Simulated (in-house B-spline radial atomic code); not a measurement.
**Pa³³⁺: ionisation energy by several methods**

Wanted: one ionisation energy, Pa³³⁺ to configuration [Kr] 4d10 4f11, up the ladder of functionals.

Method: Dirac-Coulomb, several functionals; spherical all-electron atom at the radial basis limit. Code: in-house B-spline radial atomic code version 1.

## (1) The system

```
element       : protactinium (Z = 91)
charge        : +33
electrons     : 58
configuration : [Kr] 4d10 4f12
nucleus       : Fermi, rms radius 5.700 fm
```

Outer shells as boxes (Hund's rule):

[Kr] 4d10 4f12
```
[Kr] core
4d [↑↓][↑↓][↑↓][↑↓][↑↓]
4f [↑↓][↑↓][↑↓][↑↓][↑↓][↑ ][↑ ]
```

The boxes only draw the filling; these runs are spin-restricted and spherical.

## (2) LDA (VWN5)

The run's settings:

```ini
Z = 91
electrons = 58.0
configuration = [Kr] 4d10 4f12
hamiltonian = dirac
method = lda,vwn
spin_polarised = False
nucleus = fermi
rms_radius = 5.699522479557397
mass_number = 231
atomic_mass = 231.0358825
speed_of_light = 137.035999084
```

The program writes no log. Results of the run, from its result record (rounded, main fields):

```text
{
  "status": "converged",
  "scf [iteration, energy, orbital gradient]": [
    [1, -26565.1246698, 6.02],
    [2, -26699.6150675, 2.75],
    [3, -26733.5189582, 0.781],
    [4, -26736.5434402, 0.226],
    [5, -26736.7191714, 0.1],
    [6, -26736.7774603, 0.00395],
    [7, -26736.7775137, 0.000113],
    [8, -26736.7775137, 1.32e-06],
    [9, -26736.7775137, 3.45e-08]
  ],
  "energy [hartree]": {"total": -26736.7775137, "kinetic": 32582.7147856, "nuclear": -66548.9223864, "coulomb": 7642.93667742, "xc": -413.5065904},
  "breit [hartree]": {"gaunt": 39.93113, "retardation": -4.197742, "frequency_dependence": -0.9341282},
  "qed [hartree]": {"self_energy": 32.22257, "uehling": -7.908224, "wichmann_kroll": 0.415641},
  "recoil [hartree]": 0.03659588,
  "total_with_corrections [hartree]": -26677.2116678,
  "orbitals [hartree, bohr; first row names the columns]": [
    ["name", "occ", "eps", "<r>", "<r^2>", "<1/r>", "r_max", "density_at_nucleus", "small_component", "breit_shift", "self_energy", "hyperfine_A/g_I (MHz)"],
    ["1s1/2", 2.0, -4175.4663, 0.01389, 0.00027058, 120.01, 0.0082972, 2020400.0, 0.12391, 18.004, 12.295, 418690000.0],
    ["2s1/2", 2.0, -808.19588, 0.057515, 0.0039894, 30.291, 0.049405, 340890.0, 0.029171, 2.4744, 2.0303, 65372000.0],
    ["2p1/2", 2.0, -781.52546, 0.046599, 0.0027505, 30.281, 0.035318, 36597.0, 0.029352, 3.9299, 0.28007, 21837000.0],
    ["2p3/2", 4.0, -648.31475, 0.056677, 0.0039147, 22.506, 0.044121, "-", 0.02493, 2.4736, 0.26758, 1544000.0],
    ["3s1/2", 2.0, -231.31604, 0.14945, 0.025713, 11.06, 0.13921, 81210.0, 0.010033, 0.5918, 0.48472, 15385000.0],
    ["3p1/2", 2.0, -219.02018, 0.14034, 0.02308, 10.981, 0.12882, 9831.7, 0.010004, 0.88844, 0.08522, 5262100.0],
    ["3p3/2", 4.0, -188.28256, 0.15838, 0.029156, 8.9253, 0.1463, "-", 0.0087067, 0.56883, 0.075143, 371500.0],
    ["3d3/2", 4.0, -168.42741, 0.13656, 0.02187, 8.8306, 0.11247, "-", 0.0086008, 0.5018, -0.00054254, 196760.0],
    ["3d5/2", 6.0, -162.13037, 0.1419, 0.023487, 8.4107, 0.11713, "-", 0.008274, 0.39232, 0.013554, 73850.0],
    ["4s1/2", 2.0, -84.964653, 0.32075, 0.11615, 4.8256, 0.30775, 22823.0, 0.0037526, 0.17037, 0.13545, 4310600.0],
    ["4p1/2", 2.0, -79.392384, 0.3182, 0.11521, 4.7282, 0.3032, 2769.3, 0.0036654, 0.24344, 0.023125, 1446600.0],
    ["4p3/2", 4.0, -71.042381, 0.35157, 0.14013, 4.0274, 0.33602, "-", 0.0031868, 0.15153, 0.020341, 101930.0],
    ["4d3/2", 4.0, -62.053048, 0.34527, 0.1369, 3.8694, 0.32243, "-", 0.0030016, 0.12231, 0.00027101, 50347.0],
    ["4d5/2", 6.0, -60.462231, 0.35484, 0.14433, 3.7258, 0.3317, "-", 0.0028875, 0.094027, 0.0037586, 18856.0],
    ["4f5/2", 5.1429, -48.751877, 0.33547, 0.12979, 3.4996, 0.27824, "-", 0.0025826, 0.063806, -0.00078257, 9696.9],
    ["4f7/2", 6.8571, -48.316265, 0.33981, 0.13297, 3.4471, 0.28211, "-", 0.0025371, 0.049993, 0.00063936, 5163.7]
  ],
  "sum_r [bohr^k]": {"-1": 731.4382, "1": 13.32315, "2": 4.488461},
  "density_at_nucleus [bohr^-3]": 5029140.0,
  "radius_at_0.001 [bohr]": 1.099,
  "radius_enclosing [bohr]": {"0.5": 0.2012, "0.9": 0.4405, "0.99": 0.6381},
  "slater [hartree]": {
    "F0(4d3/2,4d3/2)": 2.6001,
    "F2(4d3/2,4d3/2)": 1.3203,
    "F0(4d3/2,4d5/2)": 2.5637,
    "F2(4d3/2,4d5/2)": 1.3033,
    "G2(4d3/2,4d5/2)": 1.2941,
    "G4(4d3/2,4d5/2)": 0.87642,
    "F0(4d3/2,4f5/2)": 2.6272,
    "F2(4d3/2,4f5/2)": 1.3098,
    "G1(4d3/2,4f5/2)": 1.4138,
    "G3(4d3/2,4f5/2)": 0.95042,
    "F0(4d3/2,4f7/2)": 2.6116,
    "F2(4d3/2,4f7/2)": 1.308,
    "G3(4d3/2,4f7/2)": 0.94829,
    "G5(4d3/2,4f7/2)": 0.68891,
    "F0(4d5/2,4d5/2)": 2.5293,
    "F2(4d5/2,4d5/2)": 1.2898,
    "F4(4d5/2,4d5/2)": 0.87325,
    "F0(4d5/2,4f5/2)": 2.5883,
    "F2(4d5/2,4f5/2)": 1.2842,
    "F4(4d5/2,4f5/2)": 0.83149,
    "G1(4d5/2,4f5/2)": 1.3529,
    "G3(4d5/2,4f5/2)": 0.91548,
    "G5(4d5/2,4f5/2)": 0.66707,
    "F0(4d5/2,4f7/2)": 2.5734,
    "F2(4d5/2,4f7/2)": 1.2834,
    "F4(4d5/2,4f7/2)": 0.833,
    "G1(4d5/2,4f7/2)": 1.3656,
    "G3(4d5/2,4f7/2)": 0.92354,
    "G5(4d5/2,4f7/2)": 0.67283,
    "F0(4f5/2,4f5/2)": 2.6984,
    "F2(4f5/2,4f5/2)": 1.4114,
    "F4(4f5/2,4f5/2)": 0.91637,
    "F0(4f5/2,4f7/2)": 2.6809,
    "F2(4f5/2,4f7/2)": 1.4042,
    "F4(4f5/2,4f7/2)": 0.91218,
    "G2(4f5/2,4f7/2)": 1.391,
    "G4(4f5/2,4f7/2)": 0.90397,
    "G6(4f5/2,4f7/2)": 0.66011,
    "F0(4f7/2,4f7/2)": 2.6639,
    "F2(4f7/2,4f7/2)": 1.3977,
    "F4(4f7/2,4f7/2)": 0.90845,
    "F6(4f7/2,4f7/2)": 0.66344
  },
  "ionisation_energy [hartree]": 49.6761847,
  "ionisation_energy_with_corrections [hartree]": 49.6679663
}
```

It took 0.95 s on 1 thread, shared host.

The run also solves the next ion with the same method; the record keeps the difference, ionisation_energy. radius_at_0.001 is where the density falls to 0.001 electrons per bohr³.

Radial density 4πr²n(r) and radial functions P(r) = rR(r):

```csv
r (bohr),4πr²n,4d5/2,4f7/2
0.00115,25.86,0.0000,0.0000
0.00166,40.93,0.0001,0.0000
0.00240,62.17,0.0004,0.0000
0.00346,88.67,0.0011,0.0000
0.00500,116.5,0.0031,0.0000
0.00722,136.3,0.0086,0.0001
0.0104,138.5,0.0227,0.0004
0.0151,126.3,0.0589,0.0015
0.0218,126.1,0.1417,0.0056
0.0314,156.0,0.3114,0.0193
0.0454,174.0,0.6082,0.0625
0.0656,146.0,0.9807,0.1814
0.0947,152.0,1.1542,0.4545
0.137,160.1,0.6502,0.9449
0.198,103.2,-0.6405,1.5309
0.285,111.4,-1.7740,1.8105
0.412,73.91,-1.6664,1.4501
0.595,13.12,-0.7214,0.6942
0.860,0.4522,-0.1212,0.1562
1.24,0.001855,-0.0056,0.0117
```

On the record's full grid the radial density has clear maxima near r = 0.0087, 0.045, 0.11, 0.28 bohr.

X-ray form factor of the spherical density:

```csv
sinθ/λ (1/Å),f (electrons)
0,58.000
0.1,57.671
0.2,56.699
0.3,55.133
0.4,53.047
0.6,47.713
0.8,41.568
1,35.441
1.4,25.392
1.8,19.225
2.5,14.257
4,8.524
6,5.062
```

## (3) BP86, a GGA

Settings: those of step 2 with these lines changed.

```diff
@@ -4,3 +4,3 @@
 hamiltonian = dirac
-method = lda,vwn
+method = b88,p86
 spin_polarised = False
```

Main fields:

```text
{
  "status": "converged",
  "iterations": 9,
  "energy [hartree]": {"total": -26753.7299322, "kinetic": 32614.6705476, "nuclear": -66582.6054167, "coulomb": 7644.82317515, "xc": -430.618238344},
  "breit [hartree]": {"gaunt": 39.97103, "retardation": -4.20002, "frequency_dependence": -0.9355055},
  "qed [hartree]": {"self_energy": 32.28712, "uehling": -7.927386, "wichmann_kroll": 0.4164336},
  "recoil [hartree]": 0.03662763,
  "total_with_corrections [hartree]": -26694.0816252,
  "orbitals [hartree, bohr; first row names the columns]": [
    ["name", "occ", "eps", "<r>"],
    ["1s1/2", 2.0, -4178.9428, 0.013881],
    ["2s1/2", 2.0, -808.75906, 0.05748],
    ["2p1/2", 2.0, -781.8788, 0.046579],
    ["2p3/2", 4.0, -648.48684, 0.056661],
    ["3s1/2", 2.0, -231.47368, 0.14934],
    ["3p1/2", 2.0, -219.1073, 0.14027],
    ["3p3/2", 4.0, -188.32616, 0.15831],
    ["3d3/2", 4.0, -168.43253, 0.13653],
    ["3d5/2", 6.0, -162.1326, 0.14187],
    ["4s1/2", 2.0, -85.042798, 0.3206],
    ["4p1/2", 2.0, -79.436235, 0.31816],
    ["4p3/2", 4.0, -71.09341, 0.35132],
    ["4d3/2", 4.0, -62.070706, 0.34517],
    ["4d5/2", 6.0, -60.481748, 0.35468],
    ["4f5/2", 5.1429, -48.745234, 0.33544],
    ["4f7/2", 6.8571, -48.310016, 0.33976]
  ],
  "sum_r [bohr^k]": {"-1": 731.809, "1": 13.31871, "2": 4.484434},
  "ionisation_energy [hartree]": 49.6699281,
  "ionisation_energy_with_corrections [hartree]": 49.6617261
}
```

Wall time 0.96 s (1 thread, shared host).

## (4) All methods side by side

| method | rung | total energy (hartree) | ΔSCF (eV) | with Breit, QED, recoil (eV) | −ε highest (eV) | corrected ΔSCF less tabulated (eV) |
| --- | --- | --- | --- | --- | --- | --- |
| LDA (VWN5) | LDA | -26736.7775 | 1351.76 | 1351.53 | 1314.75 (4f7/2) | +51.53 |
| BP86 | GGA | -26753.7299 | 1351.59 | 1351.36 | 1314.58 (4f7/2) | +51.36 |

What this shows: Tables give 1300 ± 60 eV (tabulated theoretical; NIST Atomic Spectra Database) for the ionisation energy. BP86 misses by +51.36 eV, the least, and LDA (VWN5) by +51.53 eV (4.0 %), the most. The table's own uncertainty is as large as these misses, so the order means little. All methods miss on the same side by much the same amount, which points to something that they share. Open shells are averaged (over orientations, and over spins where the run is restricted), while tables refer to the lowest levels.

Members of this set that are not shown: 2 used exact exchange with fractional occupations of an open shell, which is unsound here.

What each method cost (CPU seconds, one thread, shared host; runs marked * also made radial tables):

| method | CPU time | miss (eV) |
| --- | --- | --- |
| LDA (VWN5)* | 0.95 s | +51.53 |
| BP86 | 0.96 s | +51.36 |
